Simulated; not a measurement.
# CuNiO2: equation of state with LDA

The system is CuNiO2.

```
CELL_PARAMETERS angstrom
2.74639 -1.43237 0.00000
2.74639 1.43237 0.00000
-2.72488 0.00000 5.00280
ATOMIC_POSITIONS crystal
Cu 0.00000 0.00000 0.00000
Ni 0.00000 0.00000 0.50000
O 0.42908 0.42908 0.73130
O 0.57092 0.57092 0.26870
```

The cell comes from a database or a generator and needn't be the stable form of this composition.

* Program: an electronic-structure code
* Task: equation of state
* Functional: LDA
* Potentials or basis: built-in PAW
* Cutoff: 420 eV
* Density cutoff: 1680 eV
* k mesh: 11 × 11 × 6
* Occupations: fermi-dirac, width 0.05 eV
* Spin: collinear spin, ferromagnetic start
* Starting moments: [0.6, 1.0, 0.0, 0.0] μB

The equilibrium volume is 8.91 Å³/atom (rough: see the caveat) and the bulk modulus at fixed shape and positions is 235 GPa (rough).

Energy against volume, from the lowest point:
| volume (Å³/atom) | energy (meV/atom) |
| --- | --- |
| 9.250 | 0.00 |
| 9.446 | 12.30 |
| 9.643 | 29.10 |
| 9.840 | 49.88 |
| 10.037 | 74.17 |
| 10.234 | 101.55 |
| 10.430 | 131.61 |

All runs of the series together: 2.4 min on 2 threads of Arm Neoverse V2, with other jobs on the host.

Caveat: the minimum lies near or beyond the end of the volumes run; the cell was scaled at fixed shape and fractional positions, which overstates the stiffness of a crystal with free parameters, most of all of layers and chains.
